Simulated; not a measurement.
# ZrC (singlet): from Hartree-Fock to the top rungs, def2-TZVPP

How much of the correlation energy of ZrC (singlet) does each wave-function method recover here?

Program: an electronic-structure code, Gaussian basis. Level of theory: def2-TZVPP, core rule «outside noble gas», up to 5 orbitals frozen. These are calculated values, not measurements.

To be run: UHF; CCSD(T) on RHF; CCSD(T) on UHF; CISD; CCSDT(Q) on RHF.

1 further run of the same task is left out (for a known fault of the program).

## 1. The system

The geometry is a PBE0/def2-TZVP stationary point (not a proven minimum). No spin-orbit coupling is included. Elements past krypton take def2 core potentials.

2 atoms, charge 0, spin multiplicity 1.

Atoms are counted from 1 here; the program's logs count them from 0.

Bond lengths: Zr1–C2 1.711 Å.

In the tables R marks a restricted determinant and U an unrestricted one; energies count from the table's Hartree-Fock row.

## 2. UHF

The input, in.yaml:

```yaml
crystal:
  periodic: [false, false, false]
  atoms:
    - {symbol: Zr, position_ang: [0.000000, 0.000000, 0.000000]}
    - {symbol: C, position_ang: [0.000000, 0.000000, 1.711236]}
basis:
  gaussian: {orbitals: def2-TZVPP}
magnetization: {spin_polarized: true, initial_magnetization: 0}
hamiltonian: {xc: hf}
output: {orbitals: {seedname: orbitals}}
```

On the command line:

```sh
dft run in.yaml --threads 1 --pin off --events-out ev --progress --plain --max-ram 2393MiB
```

Output:

```text
Functional definition: HF
  name "HF"
  cite "Fock, Z. Phys. 61, 126 (1930) doi:10.1007/BF01340294"
  parent pbe
  exchange = exact_x
  correlation = 0
679 factors; their error is unknown
mean field evaluation 1: about -2273.0118 eV, gradient 5.5e1 eV
mean field evaluation 2: about -2234.5964 eV, gradient 9.1e1 eV
mean field evaluation 4: about -2289.3054 eV, gradient 1.9e0 eV
mean field evaluation 8: about -2289.7687 eV, gradient 8.9e-1 eV
mean field evaluation 16: about -2289.9529 eV, gradient 8.6e-6 eV
mean field evaluation 32: about -2290.8971 eV, gradient 1.5e-5 eV
mean field evaluation 64: about -2288.1670 eV, gradient 2.5e-2 eV
mean field evaluation 96: about -2289.7919 eV, gradient 6.6e-1 eV
mean field evaluation 128: about -2290.2762 eV, gradient 7.1e-1 eV
mean field evaluation 160: about -2290.1159 eV, gradient 7.6e-3 eV
mean field evaluation 192: about -2284.4883 eV, gradient 3.3e1 eV
mean field evaluation 224: about -2285.6753 eV, gradient 2.2e1 eV
mean field evaluation 256: about -2290.2459 eV, gradient 9.5e-1 eV
mean field evaluation 288: about -2290.2359 eV, gradient 3.5e0 eV
mean field evaluation 320: about -2284.1084 eV, gradient 1.1e1 eV
mean field evaluation 352: about -2289.3497 eV, gradient 5.0e-1 eV
mean field evaluation 384: about -2289.7994 eV, gradient 3.0e0 eV
mean field evaluation 416: about -2289.0866 eV, gradient 3.1e0 eV
mean field evaluation 448: about -2287.6781 eV, gradient 2.8e0 eV
mean field evaluation 480: about -2289.4207 eV, gradient 1.3e0 eV
mean field evaluation 512: about -2288.7278 eV, gradient 3.7e0 eV
mean field -2290.89711916 eV, -84.1889163032 hartree, gradient 2.3e-5 eV, S^2 1.257999; 13 other end points of the search recorded, 0 dependent functions left out
reference -2290.89711916 eV, -84.1889163032 hartree; 9, 9 occupied and 78, 78 virtual orbitals, 679 factors
Total energy: -2290.89711916 eV, -84.1889163032 hartree
```

Run time: 6.5 s. Hardware: 1 thread of Arm Neoverse V2, shared host.

From the report: ⟨S²⟩ of the determinant 1.258 (pure singlet: 0.00). The determinant is far from a pure spin state, so its energy mixes those of several spin states (harmless only where they are near-degenerate, as at dissociation).

The unrestricted solution breaks the spin symmetry, so the restricted determinant is unstable here.

## 3. CCSD(T) on RHF

The input, in.yaml:

```yaml
crystal:
  periodic: [false, false, false]
  atoms:
    - {symbol: Zr, position_ang: [0.000000, 0.000000, 0.000000]}
    - {symbol: C, position_ang: [0.000000, 0.000000, 1.711236]}
basis:
  gaussian: {orbitals: def2-TZVPP}
magnetization: {spin_polarized: false}
correlation: {method: ccsd_t, electrons: outside_noble_gas}
```

The command is unchanged.

Output:

```text
Functional definition: HF
  name "HF"
  cite "Fock, Z. Phys. 61, 126 (1930) doi:10.1007/BF01340294"
  parent pbe
  exchange = exact_x
  correlation = 0
577 factors; integrals over basis functions are off by at most 7.8e-4 eV
mean field evaluation 1: about -2273.1042 eV, gradient 7.8e1 eV
mean field evaluation 2: about -2273.1203 eV, gradient 7.8e1 eV
mean field evaluation 4: about -2288.7210 eV, gradient 1.4e1 eV
mean field evaluation 8: about -2289.7280 eV, gradient 1.3e0 eV
mean field evaluation 16: about -2289.9530 eV, gradient 1.3e-4 eV
mean field evaluation 32: about -2289.9511 eV, gradient 3.8e-1 eV
mean field evaluation 64: about -2287.2119 eV, gradient 1.5e-6 eV
mean field evaluation 96: about -2289.7693 eV, gradient 5.1e0 eV
mean field evaluation 128: about -2289.8702 eV, gradient 2.4e0 eV
mean field evaluation 160: about -2278.4561 eV, gradient 1.5e1 eV
mean field evaluation 192: about -2285.2798 eV, gradient 2.4e-3 eV
mean field evaluation 224: about -2287.1960 eV, gradient 8.8e-1 eV
mean field evaluation 256: about -2287.2119 eV, gradient 1.3e-3 eV
mean field evaluation 288: about -2284.0117 eV, gradient 1.9e1 eV
mean field evaluation 320: about -2285.2258 eV, gradient 1.5e0 eV
mean field evaluation 352: about -2284.7061 eV, gradient 6.2e-1 eV
mean field evaluation 384: about -2282.7316 eV, gradient 2.3e-1 eV
mean field evaluation 416: about -2278.7002 eV, gradient 2.6e1 eV
mean field evaluation 448: about -2281.1309 eV, gradient 1.1e1 eV
mean field evaluation 480: about -2277.5992 eV, gradient 2.3e-2 eV
mean field evaluation 512: about -2281.0362 eV, gradient 5.8e0 eV
mean field evaluation 544: about -2288.2692 eV, gradient 9.5e-1 eV
mean field evaluation 576: about -2287.2119 eV, gradient 9.1e-4 eV
mean field evaluation 608: about -2285.2798 eV, gradient 1.5e-2 eV
mean field evaluation 640: about -2287.2119 eV, gradient 6.4e-6 eV
mean field -2289.95296591 eV, -84.1542193113 hartree, gradient 2.7e-6 eV, S^2 0.000000; 8 other end points of the search recorded, 0 dependent functions left out; unrestricted orbitals would lower it
determinant -2289.95296591 eV, -84.1542193113 hartree, with singles and doubles -2297.29079921 eV, -84.4238797114 hartree
determinant -2288.24614583 eV, -84.0914948302 hartree, with singles and doubles -2295.18226762 eV, -84.3463926045 hartree
determinant -2287.21185721 eV, -84.0534854245 hartree, with singles and doubles -2293.74534273 eV, -84.2935865889 hartree
determinant -2286.47736382 eV, -84.0264932903 hartree, with singles and doubles -2292.77936085 eV, -84.2580874096 hartree
5 core orbitals not correlated: weight in the atoms' cores, before any rotation towards them, 0.982 or more for the frozen orbitals, at most 0.013 for the correlated occupied ones
reference -2289.95296591 eV, -84.1542193113 hartree; 4, 4 occupied and 78, 78 virtual orbitals, 577 factors
second order -7.75957941 eV of doubles, -0.00000000 eV of singles
cycle   1  -7.20812161 eV  change   -2.2e-1 eV  update   2.9e-2
cycle   2  -7.24842920 eV  change   -4.0e-2 eV  update   1.0e-2
cycle   3  -7.24237014 eV  change    6.1e-3 eV  update   6.8e-3
cycle   4  -7.24301966 eV  change   -6.5e-4 eV  update   2.9e-3
cycle   5  -7.24429965 eV  change   -1.3e-3 eV  update   1.3e-3
cycle   6  -7.24382769 eV  change    4.7e-4 eV  update   4.3e-4
cycle   7  -7.24411478 eV  change   -2.9e-4 eV  update   1.9e-4
cycle   8  -7.24413383 eV  change   -1.9e-5 eV  update   7.5e-5
cycle   9  -7.24415289 eV  change   -1.9e-5 eV  update   6.0e-5
cycle  10  -7.24417920 eV  change   -2.6e-5 eV  update   4.6e-5
cycle  11  -7.24417772 eV  change    1.5e-6 eV  update   3.6e-5
cycle  12  -7.24419247 eV  change   -1.5e-5 eV  update   2.0e-5
cycle  13  -7.24419340 eV  change   -9.3e-7 eV  update   6.4e-6
perturbative correction -0.59940795 eV, -0.0220278358 hartree
Total energy: -2297.79656726 eV, -84.4424663444 hartree
```

Wall time 4.8 s (1 thread of Arm Neoverse V2, shared host).

From the report: correlation -7.8436 eV; T1 0.040; largest double amplitude 0.05.

## 4. CCSD(T) on UHF

in.yaml, as its differences from that of step 3:

```diff
@@ -7,3 +7,3 @@
   gaussian: {orbitals: def2-TZVPP}
-magnetization: {spin_polarized: false}
+magnetization: {spin_polarized: true, initial_magnetization: 0}
 correlation: {method: ccsd_t, electrons: outside_noble_gas}
```

Same command.

Output:

```text
Functional definition: HF
  name "HF"
  cite "Fock, Z. Phys. 61, 126 (1930) doi:10.1007/BF01340294"
  parent pbe
  exchange = exact_x
  correlation = 0
577 factors; integrals over basis functions are off by at most 7.8e-4 eV
mean field evaluation 1: about -2272.9781 eV, gradient 5.6e1 eV
mean field evaluation 2: about -2273.1039 eV, gradient 5.6e1 eV
mean field evaluation 4: about -2288.6955 eV, gradient 9.6e0 eV
mean field evaluation 8: about -2289.6219 eV, gradient 1.1e0 eV
mean field evaluation 16: about -2289.9517 eV, gradient 3.1e-1 eV
mean field evaluation 32: about -2289.9668 eV, gradient 5.6e-1 eV
mean field evaluation 64: about -2290.8919 eV, gradient 3.5e-1 eV
mean field evaluation 96: about -2288.1684 eV, gradient 6.2e-2 eV
mean field evaluation 128: about -2290.0489 eV, gradient 4.8e-1 eV
mean field evaluation 160: about -2280.6107 eV, gradient 4.1e1 eV
mean field evaluation 192: about -2290.0568 eV, gradient 1.5e-1 eV
mean field evaluation 224: about -2290.2222 eV, gradient 7.2e-3 eV
mean field evaluation 256: about -2290.2222 eV, gradient 3.7e-4 eV
mean field evaluation 288: about -2290.8642 eV, gradient 4.2e-1 eV
mean field evaluation 320: about -2290.7547 eV, gradient 5.9e-1 eV
mean field evaluation 352: about -2290.2222 eV, gradient 4.2e-3 eV
mean field evaluation 384: about -2289.9530 eV, gradient 1.8e-4 eV
mean field evaluation 416: about -2290.8887 eV, gradient 6.3e-1 eV
mean field evaluation 448: about -2290.8493 eV, gradient 8.0e-1 eV
mean field evaluation 480: about -2290.8732 eV, gradient 8.6e-1 eV
mean field evaluation 512: about -2290.0432 eV, gradient 3.2e-1 eV
mean field evaluation 544: about -2290.8966 eV, gradient 1.0e-1 eV
mean field evaluation 576: about -2289.2955 eV, gradient 2.0e0 eV
mean field evaluation 608: about -2289.4186 eV, gradient 2.5e-1 eV
mean field evaluation 640: about -2290.2222 eV, gradient 2.4e-3 eV
mean field evaluation 672: about -2285.1719 eV, gradient 1.5e1 eV
mean field evaluation 704: about -2289.9457 eV, gradient 3.6e-1 eV
mean field evaluation 736: about -2290.1278 eV, gradient 1.6e-1 eV
mean field evaluation 768: about -2290.0734 eV, gradient 7.6e-1 eV
mean field evaluation 800: about -2290.1064 eV, gradient 1.3e-1 eV
mean field evaluation 832: about -2290.0986 eV, gradient 1.8e-1 eV
mean field evaluation 864: about -2290.1066 eV, gradient 1.3e-1 eV
mean field evaluation 896: about -2289.3728 eV, gradient 8.8e-2 eV
mean field evaluation 928: about -2290.8499 eV, gradient 4.8e-1 eV
mean field evaluation 960: about -2290.2219 eV, gradient 3.8e-2 eV
mean field evaluation 992: about -2289.4280 eV, gradient 8.6e-2 eV
mean field evaluation 1024: about -2289.9991 eV, gradient 1.8e0 eV
mean field evaluation 1056: about -2290.0359 eV, gradient 1.2e0 eV
mean field evaluation 1088: about -2289.8761 eV, gradient 1.8e-1 eV
mean field evaluation 1120: about -2289.9118 eV, gradient 1.3e0 eV
mean field evaluation 1152: about -2288.6448 eV, gradient 9.4e-1 eV
mean field evaluation 1184: about -2289.6690 eV, gradient 1.0e0 eV
mean field evaluation 1216: about -2288.3200 eV, gradient 4.1e0 eV
mean field evaluation 1248: about -2284.1195 eV, gradient 1.3e1 eV
mean field evaluation 1280: about -2289.3698 eV, gradient 3.4e0 eV
mean field evaluation 1312: about -2288.9584 eV, gradient 5.2e-2 eV
mean field evaluation 1344: about -2288.9548 eV, gradient 7.2e-2 eV
mean field evaluation 1376: about -2290.0635 eV, gradient 3.9e-1 eV
mean field evaluation 1408: about -2290.0698 eV, gradient 1.7e-1 eV
mean field evaluation 1440: about -2288.6493 eV, gradient 1.2e0 eV
mean field evaluation 1472: about -2288.1673 eV, gradient 1.6e-1 eV
mean field evaluation 1504: about -2281.8787 eV, gradient 2.7e1 eV
mean field evaluation 1536: about -2289.2019 eV, gradient 8.2e0 eV
mean field evaluation 1568: about -2288.8194 eV, gradient 7.2e-1 eV
mean field -2290.89721990 eV, -84.1889200055 hartree, gradient 3.6e-6 eV, S^2 1.257994; 30 other end points of the search recorded, 0 dependent functions left out
determinant -2290.89721990 eV, -84.1889200055 hartree, with singles and doubles -2297.23281867 eV, -84.4217489656 hartree
determinant -2290.22216608 eV, -84.1641122352 hartree, with singles and doubles -2296.36916793 eV, -84.3900103865 hartree
determinant -2289.95296591 eV, -84.1542193113 hartree, with singles and doubles -2297.29702531 eV, -84.4241085164 hartree
determinant -2289.83798080 eV, -84.1499936865 hartree, with singles and doubles -2296.15884338 eV, -84.3822811019 hartree
determinant -2289.42798562 eV, -84.1349266415 hartree, with singles and doubles -2294.83331976 eV, -84.3335690075 hartree
determinant -2289.37597706 eV, -84.1330153621 hartree, with singles and doubles -2294.82428608 eV, -84.3332370255 hartree
determinant -2289.06626440 eV, -84.1216336320 hartree, with singles and doubles -2295.38745983 eV, -84.3539332793 hartree
determinant -2289.03554939 eV, -84.1205048761 hartree, with singles and doubles -2295.26598009 eV, -84.3494689811 hartree
determinant -2288.96667036 eV, -84.1179736183 hartree, with singles and doubles -2294.23599353 eV, -84.3116176732 hartree
determinant -2290.89721990 eV, -84.1889200055 hartree, with singles and doubles -2297.24095247 eV, -84.4220478773 hartree
determinant -2289.95296591 eV, -84.1542193113 hartree, with singles and doubles -2297.19715589 eV, -84.4204383830 hartree
5 core orbitals not correlated: weight in the atoms' cores, before any rotation towards them, 0.982 or more for the frozen orbitals, at most 0.013 for the correlated occupied ones
reference -2289.95296591 eV, -84.1542193113 hartree; 4, 4 occupied and 78, 78 virtual orbitals, 577 factors
second order -7.75957979 eV of doubles, -0.00000000 eV of singles
cycle   1  -7.24419343 eV  change   -3.4e-6 eV  update   4.7e-6
perturbative correction -0.59940682 eV, -0.0220277945 hartree
Total energy: -2297.79656616 eV, -84.4424663039 hartree
```

Run time: 47 s. Hardware: 1 thread of Arm Neoverse V2, shared host; peak memory 0.41 GiB.

From the report: ⟨S²⟩ of the determinant 0.000 (pure singlet: 0.00); correlation -7.8436 eV; T1 0.040; largest double amplitude 0.05.

## 5. CISD

The input, in.yaml:

```yaml
crystal:
  periodic: [false, false, false]
  atoms:
    - {symbol: Zr, position_ang: [0.000000, 0.000000, 0.000000]}
    - {symbol: C, position_ang: [0.000000, 0.000000, 1.711236]}
basis:
  gaussian: {orbitals: def2-TZVPP}
correlation: {active_space: {ras: {orbitals: [4, 0, 78], electrons: 8, max_holes: 2, max_particles: 2}, fixed_orbitals: true}}
```

The command is unchanged.

Output:

```text
Functional definition: HF
  name "HF"
  cite "Fock, Z. Phys. 61, 126 (1930) doi:10.1007/BF01340294"
  parent pbe
  exchange = exact_x
  correlation = 0
577 factors; integrals over basis functions are off by at most 7.8e-4 eV
mean field evaluation 1: about -2273.1042 eV, gradient 7.8e1 eV
mean field evaluation 2: about -2273.1203 eV, gradient 7.8e1 eV
mean field evaluation 4: about -2288.7210 eV, gradient 1.4e1 eV
mean field evaluation 8: about -2289.7280 eV, gradient 1.3e0 eV
mean field evaluation 16: about -2289.9530 eV, gradient 1.3e-4 eV
mean field evaluation 32: about -2287.2024 eV, gradient 8.3e-1 eV
mean field evaluation 64: about -2287.3121 eV, gradient 1.3e0 eV
mean field evaluation 96: about -2284.6136 eV, gradient 9.0e0 eV
mean field evaluation 128: about -2289.9511 eV, gradient 3.8e-1 eV
mean field -2289.95296591 eV, -84.1542193113 hartree, gradient 2.7e-6 eV, S^2 0.000000; 6 other end points of the search recorded, 0 dependent functions left out
reference -2289.95296591 eV, -84.1542193113 hartree; 9, 9 occupied and 78, 78 virtual orbitals, 577 factors
state -2296.55499385 eV, -84.3968393632 hartree
Total energy: -2296.55499385 eV, -84.3968393632 hartree
```

Wall time 5 s (1 thread of Arm Neoverse V2, shared host); peak memory 0.25 GiB.

From the report: 34,535 determinants.

## 6. CCSDT(Q) on RHF

The input, in.yaml:

```yaml
crystal:
  periodic: [false, false, false]
  atoms:
    - {symbol: Zr, position_ang: [0.000000, 0.000000, 0.000000]}
    - {symbol: C, position_ang: [0.000000, 0.000000, 1.711236]}
basis:
  gaussian: {orbitals: def2-TZVPP}
magnetization: {spin_polarized: false}
correlation: {method: ccsdt_q, electrons: outside_noble_gas}
```

Same command.

Output:

```text
Functional definition: HF
  name "HF"
  cite "Fock, Z. Phys. 61, 126 (1930) doi:10.1007/BF01340294"
  parent pbe
  exchange = exact_x
  correlation = 0
1076 factors; integrals over basis functions are off by at most 1.4e-7 eV
mean field evaluation 1: about -2273.1073 eV, gradient 7.8e1 eV
mean field evaluation 2: about -2273.1190 eV, gradient 7.8e1 eV
mean field evaluation 4: about -2288.7183 eV, gradient 1.4e1 eV
mean field evaluation 8: about -2289.7270 eV, gradient 1.3e0 eV
mean field evaluation 16: about -2289.9530 eV, gradient 1.7e-4 eV
mean field evaluation 32: about -2278.2169 eV, gradient 2.7e1 eV
mean field evaluation 64: about -2289.1212 eV, gradient 5.5e0 eV
mean field evaluation 96: about -2289.9526 eV, gradient 3.0e-1 eV
mean field evaluation 128: about -2289.9523 eV, gradient 1.9e-1 eV
mean field evaluation 160: about -2287.2119 eV, gradient 6.8e-4 eV
mean field evaluation 192: about -2285.2796 eV, gradient 1.7e-2 eV
mean field evaluation 224: about -2284.7024 eV, gradient 3.8e-2 eV
mean field evaluation 256: about -2287.2119 eV, gradient 4.4e-4 eV
mean field evaluation 288: about -2286.4774 eV, gradient 5.6e-4 eV
mean field evaluation 320: about -2285.2798 eV, gradient 5.3e-3 eV
mean field evaluation 352: about -2284.7010 eV, gradient 3.0e-1 eV
mean field evaluation 384: about -2282.0150 eV, gradient 1.8e1 eV
mean field evaluation 416: about -2282.7325 eV, gradient 9.5e-4 eV
mean field evaluation 448: about -2278.8733 eV, gradient 3.4e-3 eV
mean field evaluation 480: about -2277.5952 eV, gradient 6.2e-1 eV
mean field evaluation 512: about -2282.4249 eV, gradient 1.5e1 eV
mean field evaluation 544: about -2288.3030 eV, gradient 8.2e-1 eV
mean field evaluation 576: about -2287.2119 eV, gradient 2.2e-3 eV
mean field evaluation 608: about -2285.2798 eV, gradient 1.6e-2 eV
mean field -2289.95296857 eV, -84.1542194091 hartree, gradient 1.7e-6 eV, S^2 0.000000; 10 other end points of the search recorded, 0 dependent functions left out; unrestricted orbitals would lower it
mean field evaluation 640: about -2289.7737 eV, gradient 2.1e0 eV
determinant -2289.95296857 eV, -84.1542194091 hartree, with singles and doubles -2297.29080908 eV, -84.4238800740 hartree
determinant -2288.24614839 eV, -84.0914949243 hartree, with singles and doubles -2295.18231131 eV, -84.3463942101 hartree
determinant -2287.21185883 eV, -84.0534854842 hartree, with singles and doubles -2293.74537576 eV, -84.2935878028 hartree
determinant -2286.47737050 eV, -84.0264935358 hartree, with singles and doubles -2292.77942216 eV, -84.2580896627 hartree
5 core orbitals not correlated: weight in the atoms' cores, before any rotation towards them, 0.982 or more for the frozen orbitals, at most 0.013 for the correlated occupied ones
reference -2289.95296857 eV, -84.1542194091 hartree; 4, 4 occupied and 78, 78 virtual orbitals, 1076 factors
second order -7.75958429 eV of doubles, -0.00000000 eV of singles
cycle   1  -6.62719077 eV  change     1.1e0 eV  update   1.8e-1
cycle   2  -7.48199597 eV  change   -8.5e-1 eV  update   1.2e-1
cycle   3  -7.86021627 eV  change   -3.8e-1 eV  update   3.4e-2
cycle   4  -7.84683360 eV  change    1.3e-2 eV  update   2.0e-2
cycle   5  -7.80926663 eV  change    3.8e-2 eV  update   1.2e-2
cycle   6  -7.81037010 eV  change   -1.1e-3 eV  update   7.8e-3
cycle   7  -7.82423060 eV  change   -1.4e-2 eV  update   6.6e-3
cycle   8  -7.82739762 eV  change   -3.2e-3 eV  update   5.5e-3
cycle   9  -7.82509192 eV  change    2.3e-3 eV  update   5.1e-3
cycle  10  -7.83692029 eV  change   -1.2e-2 eV  update   3.9e-3
cycle  11  -7.83262337 eV  change    4.3e-3 eV  update   2.6e-3
cycle  12  -7.83102574 eV  change    1.6e-3 eV  update   1.6e-3
cycle  13  -7.83312753 eV  change   -2.1e-3 eV  update   1.0e-3
cycle  14  -7.83309659 eV  change    3.1e-5 eV  update   5.9e-4
cycle  15  -7.83215768 eV  change    9.4e-4 eV  update   3.0e-4
cycle  16  -7.83261532 eV  change   -4.6e-4 eV  update   1.7e-4
cycle  17  -7.83258945 eV  change    2.6e-5 eV  update   1.1e-4
cycle  18  -7.83255219 eV  change    3.7e-5 eV  update   6.2e-5
cycle  19  -7.83260560 eV  change   -5.3e-5 eV  update   2.6e-5
cycle  20  -7.83260384 eV  change    1.8e-6 eV  update   1.5e-5
cycle  21  -7.83258118 eV  change    2.3e-5 eV  update   6.8e-6
cycle  22  -7.83258700 eV  change   -5.8e-6 eV  update   3.5e-6
cycle  23  -7.83258617 eV  change    8.3e-7 eV  update   2.0e-6
cycle  24  -7.83258474 eV  change    1.4e-6 eV  update   9.9e-7
cycle  25  -7.83258608 eV  change   -1.3e-6 eV  update   5.3e-7
cycle  26  -7.83258656 eV  change   -4.7e-7 eV  update   2.8e-7
perturbative correction -0.08848761 eV, -0.0032518598 hartree
Total energy: -2297.87404274 eV, -84.4453135159 hartree
```

It took 74 s on 1 thread of Arm Neoverse V2, shared host; peak memory 0.73 GiB.

From the report: correlation -7.9211 eV; T1 0.045; largest double amplitude 0.07.

## 7. All levels against the top one

No level here is safe as a reference; RCCSDT(Q) serves as a yardstick only. Rows without a time come out of other runs: HF, MP2 and CCSD of CCSD(T), CCSDT of CCSDT(Q).

```tsv
method	energy from the lowest RHF (meV)	from RCCSDT(Q) (meV)	time
RHF	0.0	+7921.1	
UHF	-944.2	+6976.9	6.5 s
RMP2	-7759.6	+161.5	
RCCSD	-7244.2	+676.9	
RCCSD(T)	-7843.6	+77.5	4.8 s
RCCSDT	-7832.6	+88.5	
RCCSDT(Q)	-7921.1	0	74 s
```

Not comparable, so not listed: CCSD(T) on UHF; CISD (they don't share determinant, frozen orbitals or solution with the rows shown, or repeat one).

With the free atoms at the same levels and basis (separate runs), the atomisation energy is 4.298 eV at RCCSDT(Q), 4.269 eV at RCCSD(T), 0.468 eV at RHF.

## 8. Summary of results

```
                      quantity       value
RCCSDT(Q) below the RHF energy  -7.9211 eV
           RMP2 from RCCSDT(Q)  +161.5 meV
          RCCSD from RCCSDT(Q)  +676.9 meV
       RCCSD(T) from RCCSDT(Q)   +77.5 meV
                 T1 diagnostic       0.040
```

**Reading.** RCCSD(T) misses by +77.5 meV, 1.0 % of the correlation energy. Warnings: restricted reference is unstable; spin contamination; large T1 diagnostic.
